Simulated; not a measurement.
# CuAgO2: magnetic states

The task, for CuAgO2: make a base run at the listed cell, then find which magnetic order is lowest.

Program: an electronic-structure code. Level of theory: DFT PBEsol, scalar-relativistic, plane waves, PAW. These are calculated values, not measurements.

## 1. The starting structure

Symmetry: C2/m, No. 12, monoclinic system. The conventional cell has a = 6.076 Å, b = 2.809 Å, c = 5.873 Å, α = 90.00°, β = 107.99°, γ = 90.00°. Cu (site symmetry 2/m) is surrounded by 4 O at 1.87 Å. Ag (site symmetry 2/m) has 2 O at 2.21 Å as nearest neighbours. O (site symmetry m) is surrounded by 2 Cu at 1.87 Å and 1 Ag at 2.21 Å.

Coordinates:

```cif
data_structure
_symmetry_space_group_name_H-M 'P 1'
_symmetry_Int_Tables_number 1
_cell_length_a 3.3467
_cell_length_b 3.3467
_cell_length_c 5.8728
_cell_angle_alpha 106.278
_cell_angle_beta 106.278
_cell_angle_gamma 49.623
_cell_volume 47.66
loop_
_atom_site_label
_atom_site_type_symbol
_atom_site_fract_x
_atom_site_fract_y
_atom_site_fract_z
_atom_site_occupancy
Cu1 Cu 0.50000 0.50000 0.50000 1
Ag1 Ag 0.00000 0.00000 0.00000 1
O1 O 0.14570 0.14570 0.69900 1
O2 O 0.85430 0.85430 0.30100 1
```

The structure comes from the Crystallography Open Database; it is used as listed.

## 2. Probe: one point at the start

Contents of input.yaml:

```yaml
crystal:
  lattice:
    - [3.0378, -1.4044, 0.0]
    - [3.0378, 1.4044, 0.0]
    - [-1.81353, 0.0, 5.58578]
  atoms:
    - { symbol: Cu, position: [0.5, 0.5, 0.5], spin: 1.0 }
    - { symbol: Ag, position: [0.0, 0.0, 0.0] }
    - { symbol: O, position: [0.1457, 0.1457, 0.699] }
    - { symbol: O, position: [0.8543, 0.8543, 0.301] }
basis:
  ecutwfc: 420
kpoints:
  mp_grid: { grid: [8, 8, 4] }
hamiltonian:
  xc: pbesol
scf:
  occupations: { method: gaussian, width: 0.1 }
output:
  forces: true
  stress: true
  eigenvalues: true
  populations: true
magnetization:
  spin_polarized: true
```

Command:

```sh
$ dft run input.yaml --threads 1 --pin off --max-ram 2560MiB --backend cpu --events-out ev --progress --plain --runs-dir out
```

Output, cut to the lines that bear on the results:

```text
Warning: RAYON_NUM_THREADS=1 ignored (pool sized by the plan → 1); use --threads N
[...]
Pseudopotentials: kind: paw
Pseudopotential: Cu, paw, valence charge 19, recommended cutoff 420 eV (normal), Cu.paw
Pseudopotential: Ag, paw, valence charge 19, recommended cutoff 420 eV (normal), Ag.paw
Pseudopotential: O, paw, valence charge 6, recommended cutoff 420 eV (normal), O.paw
Functional definition: PBEsol
[...]
Crystal: 4 atoms, lattice volume = 47.661 Å³
Basis set: ecut = 420 eV, 945 PW (Γ), exchange–correlation on 48×48×80 points (8 copies of the dense FFT grid, shifted against one another)
Bands: 31, of which v1, the nominal top of the filled ones, is band 25 counted from 1 (24 counted from 0)
Symmetry: 4 space group operations
Space group: C2/m (ITA 12), of the structure as read, at distance tolerance 3.6e-5 Å
Magnetic group: BNS 12.58 (UNI 65), of the structure as read, at distance tolerance 3.6e-5 Å
k-points: 78 of 256
[...]
Starting moments: Σ|m| = 1 μB on 1 of 4 sites
[...]
SCF iter   1: F=—  HF=-15230.221445 eV  |F-HF|=—  |Δ(HF+E_count)|=         —  Δρ=1.28e-1 (↑1.28e-1 ↓4.52e-2)  dr2=9.20e0  dr2_m=1.59e0  M=0.025 μB ∫|m|=0.261 μB  β_m=0.30  ethr=3.10e-3  ⟨swp⟩=5.4  Hψ=16834  notcnv=0
[...]
spin=Collinear: Kerker preconditioning applied to the charge; magnetization (m = ρ↑ − ρ↓) channel mixes plain (no charge-response kernel on spin).
[...]
spin-set hold released at iteration 8 (site moments contracting): the magnetisation degrees of freedom join the quasi-Newton model from the next iteration; the mixer history was flushed
[...]
WARN: the starting moments were not kept: the SCF closed with an absolute magnetisation of 4.1e-6 μB, where they sum to 1 μB in size (1 site). That is at most 0.1 of that sum. Measured as dr2_m measures the in/out step, that magnetisation stands 1.0e-11 eV from none, at or under the [...]
SCF converged after 20 iterations
Magnetization: -0.0000 μB (25.0000 up, 25.0000 down)
Absolute magnetization: 0.0000 μB (∫|ρ↑−ρ↓|, with the PAW one-centre terms)
Spin contamination: 0.0000 ħ² per cell (⟨S²⟩ above its minimum at these occupations)
Per-site moments (μB) at R_I (Å): [(-1.0200201234365983e-6, 0.7698228957161309), (1.7587388140439348e-7, 0.9107610930364772), (-8.600035834369262e-7, 0.7698228957161309), (-8.600035834202631e-7, 0.769822895716131)]
Free energy (F): -15229.016271 eV
[...]
E sigma→0 (E₀):  -15229.013689 eV
Entropy (-TS):   -0.005164 eV (-1.291 meV/atom)
Fermi energy:    11.459212 eV
[...]
--- Forces (eV/Å), atoms counted from 1 ---
  atom   1  Cu     0.00000000     0.00000000     0.00000000
  atom   2  Ag     0.00000000     0.00000000     0.00000000
  atom   3  O     -0.30277195     0.00000000     0.29436192
  atom   4  O      0.30277195     0.00000000    -0.29436192
[...]
--- Stress (GPa, compression-positive) ---
       -3.493709       0.000000       2.026093
        0.000000      -3.121746       0.000000
        2.026093       0.000000      -5.494580
  P = ⅓ Tr σ = -4.0367 GPa (-40.367 kbar)
--- Band table (eV; the first three rows and the last of 156) ---
[...]
--- Löwdin populations: 4 sites ---
  site symbol       q [e]    m [muB]
     0     Cu     17.8158    -0.0000
     1     Ag     18.3245     0.0000
     2      O      6.8177    -0.0000
     3      O      6.8177    -0.0000
  spilling = 0.004487 (of n_electrons = 50.000000)
```

Run time: 40 s. Hardware: 1 thread of Arm Neoverse N1, shared host; peak memory 0.44 GiB.

Site by site:

```csv
atom,Löwdin electrons
Cu1,17.82
Ag2,18.32
O3,6.82
O4,6.82
```

The Löwdin counts miss 0.22 of the 50 electrons, which the atomic orbitals do not span, so they are no charges.

The probe gives pressure -4.0 GPa, largest force 0.42 eV/Å, gap on this mesh none (metal). By this gap the next run takes a mesh of 16×16×8.

## 3. The base run, for reference

Edit input.yaml of step 2 so:

```diff
@@ -6,3 +6,3 @@
   atoms:
-    - { symbol: Cu, position: [0.5, 0.5, 0.5], spin: 1.0 }
+    - { symbol: Cu, position: [0.5, 0.5, 0.5] }
     - { symbol: Ag, position: [0.0, 0.0, 0.0] }
@@ -13,3 +13,3 @@
 kpoints:
-  mp_grid: { grid: [8, 8, 4] }
+  mp_grid: { grid: [16, 16, 8] }
 hamiltonian:
@@ -23,3 +23,5 @@
   populations: true
-magnetization:
-  spin_polarized: true
+  write_density: true
+  write_potential: true
+  elf: true
+  volumetric_format: npy
```

Command:

```sh
$ dft run input.yaml --threads 1 --pin off --max-ram 2560MiB --backend cpu --events-out ev --progress --plain --runs-dir out
```

Output, cut to the lines that bear on the results:

```text
Warning: RAYON_NUM_THREADS=1 ignored (pool sized by the plan → 1); use --threads N
[...]
[... 5 set-up lines as earlier in the session ...]
[...]
Crystal: 4 atoms, lattice volume = 47.661 Å³
Basis set: ecut = 420 eV, 945 PW (Γ), exchange–correlation on 48×48×80 points (8 copies of the dense FFT grid, shifted against one another)
Bands: 30, of which v1, the nominal top of the filled ones, is band 25 counted from 1 (24 counted from 0)
[... 2 set-up lines as earlier in the session ...]
k-points: 554 of 2048
[...]
SCF converged after 9 iterations
Free energy (F): -15229.013669 eV
[...]
E sigma→0 (E₀):  -15229.011155 eV
Entropy (-TS):   -0.005028 eV (-1.257 meV/atom)
Fermi energy:    11.480043 eV
[...]
--- Forces (eV/Å), atoms counted from 1 ---
  atom   1  Cu     0.00000000     0.00000000     0.00000000
  atom   2  Ag     0.00000000     0.00000000     0.00000000
  atom   3  O     -0.30328958     0.00000000     0.29182827
  atom   4  O      0.30328958     0.00000000    -0.29182827
[...]
--- Stress (GPa, compression-positive) ---
       -3.486864       0.000000       1.996953
        0.000000      -3.104006       0.000000
        1.997034       0.000000      -5.476710
  P = ⅓ Tr σ = -4.0225 GPa (-40.225 kbar)
--- Band table (eV; the first three rows and the last of 554) ---
[...]
--- Löwdin populations: 4 sites ---
  site symbol       q [e]
     0     Cu     17.8156
     1     Ag     18.3245
     2      O      6.8178
     3      O      6.8178
  spilling = 0.004486 (of n_electrons = 50.000000)
```

Wall time 90 s (1 thread of Arm Neoverse N1, shared host); peak memory 0.76 GiB.

By site:

```csv
atom,Löwdin electrons
Cu1,17.82
Ag2,18.32
O3,6.82
O4,6.82
```

The Löwdin counts miss 0.22 of the 50 electrons, which the atomic orbitals do not span, so they are no charges.

Axes a, b and c in the maps are those of this run's conventional cell (a, b, c = 6.076, 2.809, 5.873 Å).

Density in a lattice plane of the grid's cell (edges 6.08 and 5.87 Å, at 0.000 of the third edge), which holds Cu and Ag and O.

Values in e/Å³, 12 rows by 12 columns:
```
 9.13  2.20  0.28  0.15  0.11  0.15  0.17  0.11  0.06  0.11  0.67  6.11
 0.66  0.53  0.89  0.56  0.17  0.10  0.08  0.07  0.07  0.09  0.27  0.75
 0.35  2.60  5.72  1.87  0.21  0.08  0.09  0.12  0.11  0.08  0.09  0.14
 0.59  4.55  6.39  1.21  0.14  0.14  0.36  0.40  0.20  0.08  0.05  0.10
 0.45  1.40  1.10  0.26  0.14  1.33 10.85  5.01  0.33  0.08  0.05  0.13
 0.29  0.25  0.14  0.08  0.28 10.22 65.06 10.22  0.28  0.08  0.14  0.25
 0.45  0.13  0.05  0.08  0.33  5.01 10.85  1.33  0.14  0.26  1.10  1.40
 0.59  0.10  0.05  0.08  0.20  0.40  0.36  0.14  0.14  1.21  6.39  4.55
 0.35  0.14  0.09  0.08  0.11  0.12  0.09  0.08  0.21  1.87  5.72  2.60
 0.66  0.75  0.27  0.09  0.07  0.07  0.08  0.10  0.17  0.56  0.89  0.53
 9.13  6.11  0.67  0.11  0.06  0.11  0.17  0.15  0.11  0.15  0.28  2.20
21.11  8.71  0.55  0.10  0.09  0.16  0.24  0.16  0.09  0.10  0.55  8.71
```
Columns run along the first of these edges and rows up along the second, over one cell in 12 and 12 even steps from the bottom left corner. Atoms in the plane (fractional): Cu at (0.50, 0.50), Ag at (0.00, 0.00), O at (0.15, 0.70), O at (0.85, 0.30).

ELF in the same plane.

Ten even steps from ' ' (0.03) to '@' (0.92):
```
%%##++--..          ........          ..--++**##
**==::....::::..        ..            ..::==++**
::..::==******--..                    ....------
..--##%%%%%%%%**::                      ........
--##%%##**%%@@%%--                            ..
**%%##--==%%@@##::                            --
**%%##++##%%%%==..  ............            ..--
++##%%%%%%%%++..  ....::----::....            ::
::==++**++--..    ..::==##**==::..            ..
  ........      ..::==%%@@%%==::..      ........
::..            ..::==**##==::..    ..--++**++==
++::            ....::----::....  ..++%%%%%%%%##
**--..            ............  ..==%%%%##++##%%
**--                            ::##@@%%==--##%%
--..                            --%%@@%%**##%%##
..........                      ::**%%%%%%%%##--
::------....                    ..--******==::..
****++==::..            ..        ..::::....::==
%%##**++--..          ........          ..--++##
@@%%**==::..        ..........        ..::==**%%
```
Columns run along the first of these edges and rows up along the second, over one cell in 24 and 20 even steps from the bottom left corner. Atoms in the plane (fractional): Cu at (0.50, 0.50), Ag at (0.00, 0.00), O at (0.15, 0.70), O at (0.85, 0.30).

Both are smooth fields of the valence electrons: close to the nuclei they are not physical.

Maxima of ELF outside the ion cores: 0.86 beside O, off the lines to its neighbours, 0.5 Å from O; 0.84 in the shell around O, 0.6 Å from O.

This run gives -3807.2528 eV/atom at zero smearing, pressure -4.02 GPa, largest force 0.421 eV/Å and no gap on the mesh.

## 4. Start: large parallel starting moments

Edit input.yaml of step 3 so:

```diff
@@ -6,3 +6,3 @@
   atoms:
-    - { symbol: Cu, position: [0.5, 0.5, 0.5] }
+    - { symbol: Cu, position: [0.5, 0.5, 0.5], spin: 2.5 }
     - { symbol: Ag, position: [0.0, 0.0, 0.0] }
@@ -18,2 +18,3 @@
   occupations: { method: gaussian, width: 0.1 }
+  lower_state_search: "off"
 output:
@@ -23,5 +24,3 @@
   populations: true
-  write_density: true
-  write_potential: true
-  elf: true
-  volumetric_format: npy
+magnetization:
+  spin_polarized: true
```

Command:

```sh
$ dft run input.yaml --threads 1 --pin off --max-ram 2560MiB --backend cpu --events-out ev --progress --plain --runs-dir out
```

Output, cut to the lines that bear on the results:

```text
Warning: RAYON_NUM_THREADS=1 ignored (pool sized by the plan → 1); use --threads N
[...]
[... 5 set-up lines as earlier in the session ...]
[...]
Crystal: 4 atoms, lattice volume = 47.661 Å³
Basis set: ecut = 420 eV, 945 PW (Γ), exchange–correlation on 48×48×80 points (8 copies of the dense FFT grid, shifted against one another)
Bands: 32, of which v1, the nominal top of the filled ones, is band 25 counted from 1 (24 counted from 0)
[... 2 set-up lines as earlier in the session ...]
Magnetic group: BNS 12.58 (UNI 65), of the structure as read, at distance tolerance 3.6e-5 Å
k-points: 554 of 2048
[...]
Starting moments: Σ|m| = 2.5 μB on 1 of 4 sites
[...]
WARN: the starting moments were not kept: the SCF closed with an absolute magnetisation of 3.6e-6 μB, where they sum to 2.5 μB in size (1 site). That is at most 0.1 of that sum. Measured as dr2_m measures the in/out step, that magnetisation stands 4.4e-12 eV from none, at or under the [...]
Per-site moments (μB) at R_I (Å): [(-3.61901324916188e-7, 0.7698228957161309), (5.55518532740397e-7, 0.9107610930364772), (-1.4270511660195291e-7, 0.7698228957161309), (-1.4270511676022748e-7, 0.769822895716131)]
Free energy (F): -15229.013669 eV
[...]
E sigma→0 (E₀):  -15229.011155 eV
Entropy (-TS):   -0.005027 eV (-1.257 meV/atom)
Fermi energy:    11.480189 eV
[...]
--- Forces (eV/Å), atoms counted from 1 ---
  atom   1  Cu     0.00000000     0.00000000     0.00000000
  atom   2  Ag     0.00000000     0.00000000     0.00000000
  atom   3  O     -0.30329749     0.00000000     0.29175159
  atom   4  O      0.30329749     0.00000000    -0.29175159
[...]
--- Stress (GPa, compression-positive) ---
       -3.487453       0.000000       1.997082
        0.000000      -3.104687       0.000000
        1.997081       0.000000      -5.477055
  P = ⅓ Tr σ = -4.0231 GPa (-40.231 kbar)
--- Band table (eV; the first three rows and the last of 1108) ---
[...]
--- Löwdin populations: 4 sites ---
  site symbol       q [e]    m [muB]
     0     Cu     17.8156    -0.0000
     1     Ag     18.3245     0.0000
     2      O      6.8178    -0.0000
     3      O      6.8178    -0.0000
  spilling = 0.004486 (of n_electrons = 50.000000)
```

It took 4.9 min on 1 thread of Arm Neoverse N1, shared host; peak memory 1.2 GiB.

This run gives -3807.2528 eV/atom at zero smearing, pressure -4.02 GPa, largest force 0.421 eV/Å and no gap on the mesh. The moments have vanished. The log warns that the starting moments were lost.

## 5. Magnetic start: antiferromagnetic, doubled cell, propagation vector (0, 0, 1/2)

Contents of input.yaml:

```yaml
crystal:
  lattice:
    - [3.0378, -1.4044, 0.0]
    - [3.0378, 1.4044, 0.0]
    - [-3.62706, 0.0, 11.17156]
  atoms:
    - { symbol: Cu, position: [0.5, 0.5, 0.25], spin: 1.0 }
    - { symbol: Ag, position: [0.0, 0.0, 0.0] }
    - { symbol: O, position: [0.1457, 0.1457, 0.3495] }
    - { symbol: O, position: [0.8543, 0.8543, 0.1505] }
    - { symbol: Cu, position: [0.5, 0.5, 0.75], spin: -1.0 }
    - { symbol: Ag, position: [0.0, 0.0, 0.5] }
    - { symbol: O, position: [0.1457, 0.1457, 0.8495] }
    - { symbol: O, position: [0.8543, 0.8543, 0.6505] }
basis:
  ecutwfc: 420
kpoints:
  mp_grid: { grid: [16, 16, 4] }
hamiltonian:
  xc: pbesol
scf:
  occupations: { method: gaussian, width: 0.1 }
  lower_state_search: "off"
output:
  forces: true
  stress: true
  eigenvalues: true
  populations: true
magnetization:
  spin_polarized: true
```

Command:

```sh
$ dft run input.yaml --threads 1 --pin off --max-ram 2560MiB --backend cpu --events-out ev --progress --plain --runs-dir out
```

Output, cut to the lines that bear on the results:

```text
Warning: RAYON_NUM_THREADS=1 ignored (pool sized by the plan → 1); use --threads N
[...]
[... 5 set-up lines as earlier in the session ...]
[...]
Crystal: 8 atoms, lattice volume = 95.322 Å³
Basis set: ecut = 420 eV, 1891 PW (Γ), exchange–correlation on 48×48×160 points (8 copies of the dense FFT grid, shifted against one another)
Bands: 62, of which v1, the nominal top of the filled ones, is band 50 counted from 1 (49 counted from 0)
[... 1 set-up line as earlier in the session ...]
Space group: C2/m (ITA 12), of the structure as read, at distance tolerance 4.6e-5 Å
Magnetic group: BNS 12.63 (UNI 70), of the structure as read, at distance tolerance 4.6e-5 Å
k-points: 282 of 1024
[...]
Starting moments: Σ|m| = 2 μB on 2 of 8 sites
[...]
WARN: the starting moments were not kept: the SCF closed with an absolute magnetisation of 1.4e-5 μB, where they sum to 2 μB in size (2 sites). That is at most 0.1 of that sum. Measured as dr2_m measures the in/out step, that magnetisation stands 4.3e-11 eV from none, at or under the [...]
Fermi energy:    11.480195 eV
[...]
--- Forces (eV/Å), atoms counted from 1 ---
  atom   1  Cu     0.00000000     0.00000000     0.00000000
  atom   2  Ag     0.00000000     0.00000000    -0.00000000
  atom   3  O     -0.30330564    -0.00000000     0.29171446
  atom   4  O      0.30330564     0.00000000    -0.29171446
  atom   5  Cu     0.00000000     0.00000000     0.00000000
  atom   6  Ag    -0.00000000    -0.00000000     0.00000000
  atom   7  O     -0.30330564    -0.00000000     0.29171446
  atom   8  O      0.30330564     0.00000000    -0.29171446
[...]
--- Stress (GPa, compression-positive) ---
       -3.487426       0.000000       1.996994
        0.000000      -3.104900       0.000000
        1.996995       0.000000      -5.477090
  P = ⅓ Tr σ = -4.0231 GPa (-40.231 kbar)
--- Band table (eV; the first three rows and the last of 564) ---
[...]
--- Löwdin populations: 8 sites ---
  site symbol       q [e]    m [muB]
     0     Cu     17.8156    -0.0000
     1     Ag     18.3245     0.0000
     2      O      6.8178     0.0000
     3      O      6.8178     0.0000
     4     Cu     17.8156     0.0000
     5     Ag     18.3245     0.0000
     6      O      6.8178    -0.0000
     7      O      6.8178    -0.0000
  spilling = 0.004486 (of n_electrons = 100.000000)
```

It took 6.2 min on 1 thread of Arm Neoverse N1, shared host; peak memory 1.8 GiB.

Read-out: -3807.2528 eV/atom at zero smearing, pressure -4.02 GPa, largest force 0.421 eV/Å and no gap on the mesh. The moments have vanished. The log warns that the starting moments were lost.

## 6. Which state is lowest

All runs keep the base geometry. A propagation vector, in units of the reciprocal vectors, doubles the cell. Energies are extrapolated to zero smearing. Site moments are spin moments in atom-centred spheres that scale with the neighbour distance.

```csv
start,ends,energy above the lowest (meV/atom),site moments (μB),gap on the mesh (eV),pressure (GPa),CPU time
no spin,non-magnetic (imposed),0.00,none,metal,-4.0,90 s
large parallel starting moments,non-magnetic,0.00,none over 0.05,metal,-4.0,4.9 min
"antiferromagnetic, doubled cell, propagation vector (0, 0, 1/2)",non-magnetic,0.00,none over 0.05,metal,-4.0,6.2 min
```

## 7. Summary of results

| quantity | value |
| --- | --- |
| base run | pressure -4.0 GPa, largest force 0.42 eV/Å, no gap on the mesh |
| magnetic state | non-magnetic from all starts in the table |

All starts in the table end without moments: as far as tried, the cell is non-magnetic at this level. The listed cell is far from this method's equilibrium (-4.0 GPa, forces up to 0.42 eV/Å), so its values are not those of the relaxed crystal.
